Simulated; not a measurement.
**CH₃Cl₃Ge: a spread of methods and bases**

How do the results and run time of CH₃Cl₃Ge respond when the settings are drawn wide?

Computed with an electronic-structure code, Gaussian basis. Level: the settings change from run to run.

### 1 The molecule

The geometry comes from an earlier relaxation with PBE0-D4 in a triple-zeta def2 set; it is a stationary point, not always the lowest conformer.

SMILES `Cl[CH2][GeH]([Cl])[Cl]`, 8 atoms, charge 0, spin multiplicity 1.

Atoms are counted from 1 here; the program's logs count them from 0.

Bond lengths: Cl1–C2 1.767 Å, C2–Ge3 1.956 Å, C2–H6 1.090 Å, C2–H7 1.090 Å, Ge3–Cl4 2.137 Å, Ge3–Cl5 2.137 Å, Ge3–H8 1.533 Å. Angles: Cl1–C2–Ge3 111.9°, Cl1–C2–H6 108.6°, Cl1–C2–H7 108.6°, Ge3–C2–H6 109.2°, Ge3–C2–H7 109.3°, H6–C2–H7 109.2°, C2–Ge3–Cl4 108.7°, C2–Ge3–Cl5 108.7°, C2–Ge3–H8 114.0°, Cl4–Ge3–Cl5 108.6°, Cl4–Ge3–H8 108.4°, Cl5–Ge3–H8 108.4°.

### 2 r2SCAN0/def2-SVP

Options: unrestricted orbitals, a point charge of 2.00 e beside it.

in.yaml reads:

```yaml
crystal:
  periodic: [false, false, false]
  atoms:
    - {symbol: Cl, position_ang: [2.255315, 0.273632, 0.085950]}
    - {symbol: C, position_ang: [0.739832, -0.450785, 0.634680]}
    - {symbol: Ge, position_ang: [-0.791731, 0.199604, -0.392697]}
    - {symbol: Cl, position_ang: [-0.480785, -0.263048, -2.455361]}
    - {symbol: Cl, position_ang: [-0.906567, 2.322823, -0.181879]}
    - {symbol: H, position_ang: [0.597363, -0.204072, 1.686969]}
    - {symbol: H, position_ang: [0.812221, -1.533116, 0.526094]}
    - {symbol: H, position_ang: [-2.133549, -0.402138, 0.040345]}
basis:
  gaussian: {orbitals: def2-SVP, point_charges: [{charge: 2.00, position_ang: [6.126, 0.199, -0.175]}]}
magnetization: {spin_polarized: true, initial_magnetization: 0}
hamiltonian: {xc: {name: r2SCAN0}}
```

On the command line:

```bash
dft run in.yaml --threads 4 --pin off --events-out ev --progress --plain --max-ram 10444MiB
```

What it wrote:

```text
Functional definition: r2SCAN0
  name "r2SCAN0"
  cite "Bursch, Neugebauer, Ehlert & Grimme, J. Chem. Phys. 156, 134105 (2022) doi:10.1063/5.0086040"
  cite "Furness, Kaplan, Ning, Perdew & Sun, J. Phys. Chem. Lett. 11, 8208 (2020) doi:10.1021/acs.jpclett.0c02405"
  cite "Furness, Kaplan, Ning, Perdew & Sun, J. Phys. Chem. Lett. 11, 9248 (2020) doi:10.1021/acs.jpclett.0c03077"
  parent r2scan
  parameter a = 0.25
  parameter k0 = 0.174
  parameter k1 = 0.065
  parameter a1 = 4.9479
  exchange = (1 - a)*r2scan_x(k0 = k0, k1 = k1, a1 = a1) + a*exact_x
  correlation = r2scan_c
1094 factors; integrals over basis functions are off by at most 1.3e-3 eV
mean field evaluation 1: about -95149.5318 eV, gradient 2.0e1 eV
mean field evaluation 2: about -95149.3620 eV, gradient 2.2e1 eV
mean field evaluation 4: about -95151.3523 eV, gradient 3.0e-1 eV
mean field evaluation 8: about -95151.4601 eV, gradient 9.9e-2 eV
mean field evaluation 16: about -95151.4601 eV, gradient 2.0e-5 eV
mean field -95151.46013995 eV, -3496.7516641669 hartree, gradient 2.0e-5 eV, S^2 0.000000; 0 other end points of the search recorded, 0 dependent functions left out
reference -95151.46014682 eV, -3496.7516644195 hartree; 46, 46 occupied and 69, 69 virtual orbitals, 1094 factors
Total energy: -95151.46014682 eV, -3496.7516644195 hartree
```

Run time: 4.5 s. Hardware: 4 threads of Arm Neoverse V2, shared host; peak memory 0.5 GiB.

⟨S²⟩ 0.000.

### 3 wB97X/def2-SVP

in.yaml, as its differences from that of step 2:

```diff
@@ -12,4 +12,4 @@
 basis:
-  gaussian: {orbitals: def2-SVP, point_charges: [{charge: 2.00, position_ang: [6.126, 0.199, -0.175]}]}
-magnetization: {spin_polarized: true, initial_magnetization: 0}
-hamiltonian: {xc: {name: r2SCAN0}}
+  gaussian: {orbitals: def2-SVP}
+hamiltonian: {xc: {name: wB97X}}
+output: {forces: true}
```

Launched as before.

What it wrote (excerpt; [...] marks lines left out):

```text
Functional definition: wB97X
  name "wB97X"
  cite "Chai & Head-Gordon, J. Chem. Phys. 128, 084106 (2008) doi:10.1063/1.2834918"
  cite "Becke, J. Chem. Phys. 107, 8554 (1997) doi:10.1063/1.475007"
[...]
  # The coefficients of nought are those of the uniform gas.
[...]
      + exact_x_lr(omega)
[...]
      + integral(e_c_pw_opposite_spin*poly(b97_u_opposite, 1, cos1, cos2, cos3, cos4))
1094 factors; integrals over basis functions are off by at most 1.3e-3 eV
266 factors; integrals over basis functions are off by at most 6.0e-6 eV
[...]
mean field -95155.73779862 eV, -3496.9088652236 hartree, gradient 1.8e-5 eV, S^2 0.000000; 0 other end points of the search recorded, 0 dependent functions left out
[...]
reference -95155.73777438 eV, -3496.9088643327 hartree; 46, 46 occupied and 69, 69 virtual orbitals, 1094 factors
Total energy: -95155.73777438 eV, -3496.9088643327 hartree
Atom 0 at     2.255315     0.273632     0.085950 Å, force     0.134421     0.082279    -0.068961 eV/Å
Atom 1 at     0.739832    -0.450785     0.634680 Å, force    -0.178181     0.252639    -0.322304 eV/Å
Atom 2 at    -0.791731     0.199604    -0.392697 Å, force    -0.002419    -0.122152     0.138888 eV/Å
Atom 3 at    -0.480785    -0.263048    -2.455361 Å, force     0.026084    -0.022675    -0.091179 eV/Å
Atom 4 at    -0.906567     2.322823    -0.181879 Å, force     0.006420     0.096206     0.013083 eV/Å
Atom 5 at     0.597363    -0.204072     1.686969 Å, force    -0.057461     0.025930     0.322342 eV/Å
Atom 6 at     0.812221    -1.533116     0.526094 Å, force     0.000057    -0.328195     0.012534 eV/Å
Atom 7 at    -2.133549    -0.402138     0.040345 Å, force     0.071079     0.015968    -0.004403 eV/Å
Dipole moment:    -0.211313    -0.432016     0.453076 e Å
```

Run time: 3.4 s. Hardware: 4 threads of Arm Neoverse V2, shared host; peak memory 0.37 GiB.

Largest force 0.447 eV/Å, dipole 3.17 D.

### 4 revPBE0/6-31G*

This run has multiplicity 3, atoms shaken by 0.03 Å.

in.yaml reads:

```yaml
crystal:
  periodic: [false, false, false]
  atoms:
    - {symbol: Cl, position_ang: [2.232907, 0.256166, 0.057414]}
    - {symbol: C, position_ang: [0.762023, -0.430848, 0.635993]}
    - {symbol: Ge, position_ang: [-0.854228, 0.135169, -0.382652]}
    - {symbol: Cl, position_ang: [-0.498944, -0.270256, -2.436917]}
    - {symbol: Cl, position_ang: [-0.914123, 2.322395, -0.235516]}
    - {symbol: H, position_ang: [0.565987, -0.250608, 1.683631]}
    - {symbol: H, position_ang: [0.764007, -1.518030, 0.572406]}
    - {symbol: H, position_ang: [-2.096909, -0.418629, -0.006292]}
basis:
  gaussian: {orbitals: "6-31G*"}
magnetization: {spin_polarized: true, initial_magnetization: 2}
hamiltonian: {xc: {name: revPBE0}}
output: {forces: true}
```

The command is unchanged.

What it wrote (excerpt; [...] marks lines left out):

```text
Functional definition: revPBE0
  name "revPBE0"
  cite "Zhang & Yang, Phys. Rev. Lett. 80, 890 (1998) doi:10.1103/PhysRevLett.80.890"
  cite "Adamo & Barone, J. Chem. Phys. 110, 6158 (1999) doi:10.1063/1.478522"
  cite "Perdew, Burke & Ernzerhof, Phys. Rev. Lett. 77, 3865 (1996) doi:10.1103/PhysRevLett.77.3865"
[...]
1044 factors; integrals over basis functions are off by at most 6.3e-4 eV
[...]
mean field -95148.63462936 eV, -3496.6478285680 hartree, gradient 1.4e-5 eV, S^2 2.003879; 6 other end points of the search recorded, 0 dependent functions left out
[...]
reference -95148.63466945 eV, -3496.6478300413 hartree; 47, 45 occupied and 66, 68 virtual orbitals, 1044 factors
Total energy: -95148.63466945 eV, -3496.6478300413 hartree
Atom 0 at     2.232907     0.256166     0.057414 Å, force     4.825145     2.094060    -1.579834 eV/Å
Atom 1 at     0.762023    -0.430848     0.635993 Å, force    -3.036039    -2.418691     1.894029 eV/Å
Atom 2 at    -0.854228     0.135169    -0.382652 Å, force     0.904740     0.865236    -0.051281 eV/Å
Atom 3 at    -0.498944    -0.270256    -2.436917 Å, force     0.358031    -0.548176    -0.789409 eV/Å
Atom 4 at    -0.914123     2.322395    -0.235516 Å, force     0.103846     0.111298     0.429030 eV/Å
Atom 5 at     0.565987    -0.250608     1.683631 Å, force    -0.466216     0.997500     0.452984 eV/Å
Atom 6 at     0.764007    -1.518030     0.572406 Å, force    -0.181759    -0.309608    -0.955376 eV/Å
Atom 7 at    -2.096909    -0.418629    -0.006292 Å, force    -2.507747    -0.791617     0.599857 eV/Å
Dipole moment:     0.114263    -0.457776     0.473684 e Å
```

Run time: 7 s. Hardware: 4 threads of Arm Neoverse V2, shared host; peak memory 0.42 GiB.

Largest force 5.492 eV/Å, dipole 3.21 D, ⟨S²⟩ 2.004.

### 5 B2GP-PLYP/def2-SVP

Set apart from the defaults: atoms shaken by 0.08 Å, high accuracy.

in.yaml reads:

```yaml
crystal:
  periodic: [false, false, false]
  atoms:
    - {symbol: Cl, position_ang: [2.313139, 0.214268, 0.154547]}
    - {symbol: C, position_ang: [0.757151, -0.542182, 0.618340]}
    - {symbol: Ge, position_ang: [-0.911338, 0.248900, -0.169053]}
    - {symbol: Cl, position_ang: [-0.484167, -0.234760, -2.516101]}
    - {symbol: Cl, position_ang: [-0.874363, 2.362856, -0.075228]}
    - {symbol: H, position_ang: [0.610650, -0.238683, 1.597650]}
    - {symbol: H, position_ang: [0.759349, -1.590889, 0.592841]}
    - {symbol: H, position_ang: [-2.149984, -0.437226, -0.059038]}
basis:
  gaussian: {orbitals: def2-SVP}
hamiltonian: {xc: {name: B2GP-PLYP}}
accuracy: high
output: {forces: true}
```

Launched as before.

What it wrote (excerpt; [...] marks lines left out):

```text
Functional definition: B2GP-PLYP
  name "B2GP-PLYP"
  cite "Karton, Tarnopolsky, Lamère, Schatz & Martin, J. Phys. Chem. A 112, 12868 (2008) doi:10.1021/jp801805p"
  cite "Becke, Phys. Rev. A 38, 3098 (1988) doi:10.1103/PhysRevA.38.3098"
  cite "Lee, Yang & Parr, Phys. Rev. B 37, 785 (1988) doi:10.1103/PhysRevB.37.785"
[...]
2381 factors; integrals over basis functions are off by at most 3.2e-8 eV
[...]
mean field -95113.36544275 eV, -3495.3517098664 hartree, gradient 9.0e-8 eV, S^2 0.000000; 0 other end points of the search recorded, 0 dependent functions left out
25 core orbitals not correlated: weight in the atoms' cores, before any rotation towards them, 1.000 or more for the frozen orbitals, at most 0.000 for the correlated occupied ones
reference -95113.36546080 eV, -3495.3517105297 hartree; 21, 21 occupied and 69, 69 virtual orbitals, 2381 factors
second order -23.93413149 eV of doubles, -0.00000000 eV of singles
[...]
Total energy: -95121.98174814 eV, -3495.6683532490 hartree
Atom 0 at     2.313139     0.214268     0.154547 Å, force    -0.571510    -0.362127    -0.274111 eV/Å
Atom 1 at     0.757151    -0.542182     0.618340 Å, force    -0.584837     2.299635    -1.271292 eV/Å
Atom 2 at    -0.911338     0.248900    -0.169053 Å, force     3.862563    -0.355715    -3.920192 eV/Å
Atom 3 at    -0.484167    -0.234760    -2.516101 Å, force    -0.499714     0.500090     2.189103 eV/Å
Atom 4 at    -0.874363     2.362856    -0.075228 Å, force    -0.197542     0.166070     0.334464 eV/Å
Atom 5 at     0.610650    -0.238683     1.597650 Å, force    -0.050473     0.364452     2.681294 eV/Å
Atom 6 at     0.759349    -1.590889     0.592841 Å, force     0.176346    -1.790125    -0.474756 eV/Å
Atom 7 at    -2.149984    -0.437226    -0.059038 Å, force    -2.134835    -0.822281     0.735490 eV/Å
Dipole moment:    -0.343584    -0.252794     0.883113 e Å
```

Wall time 13 s (4 threads of Arm Neoverse V2, shared host); peak memory 0.63 GiB.

Largest force 5.515 eV/Å, dipole 4.71 D.

### 6 B3LYP5/def2-SVP

in.yaml reads:

```yaml
crystal:
  periodic: [false, false, false]
  atoms:
    - {symbol: Cl, position_ang: [2.255315, 0.273632, 0.085950]}
    - {symbol: C, position_ang: [0.739832, -0.450785, 0.634680]}
    - {symbol: Ge, position_ang: [-0.791731, 0.199604, -0.392697]}
    - {symbol: Cl, position_ang: [-0.480785, -0.263048, -2.455361]}
    - {symbol: Cl, position_ang: [-0.906567, 2.322823, -0.181879]}
    - {symbol: H, position_ang: [0.597363, -0.204072, 1.686969]}
    - {symbol: H, position_ang: [0.812221, -1.533116, 0.526094]}
    - {symbol: H, position_ang: [-2.133549, -0.402138, 0.040345]}
basis:
  gaussian: {orbitals: def2-SVP}
hamiltonian: {xc: {name: B3LYP5}}
```

Same command.

What it wrote (excerpt; [...] marks lines left out):

```text
Functional definition: B3LYP5
  name "B3LYP5"
  cite "Stephens, Devlin, Chabalowski & Frisch, J. Phys. Chem. 98, 11623 (1994) doi:10.1021/j100096a001"
  cite "Becke, Phys. Rev. A 38, 3098 (1988) doi:10.1103/PhysRevA.38.3098"
  cite "Lee, Yang & Parr, Phys. Rev. B 37, 785 (1988) doi:10.1103/PhysRevB.37.785"
  cite "Vosko, Wilk & Nusair, Can. J. Phys. 58, 1200 (1980) doi:10.1139/p80-159"
[...]
1094 factors; integrals over basis functions are off by at most 1.3e-3 eV
[...]
mean field -95147.28180712 eV, -3496.5981132679 hartree, gradient 6.5e-5 eV, S^2 0.000000; 0 other end points of the search recorded, 0 dependent functions left out
reference -95147.28206432 eV, -3496.5981227196 hartree; 46, 46 occupied and 69, 69 virtual orbitals, 1094 factors
Total energy: -95147.28206432 eV, -3496.5981227196 hartree
```

Wall time 1.2 s (4 threads of Arm Neoverse V2, shared host); peak memory 0.28 GiB.

(Part 1 of 2 ends here.)
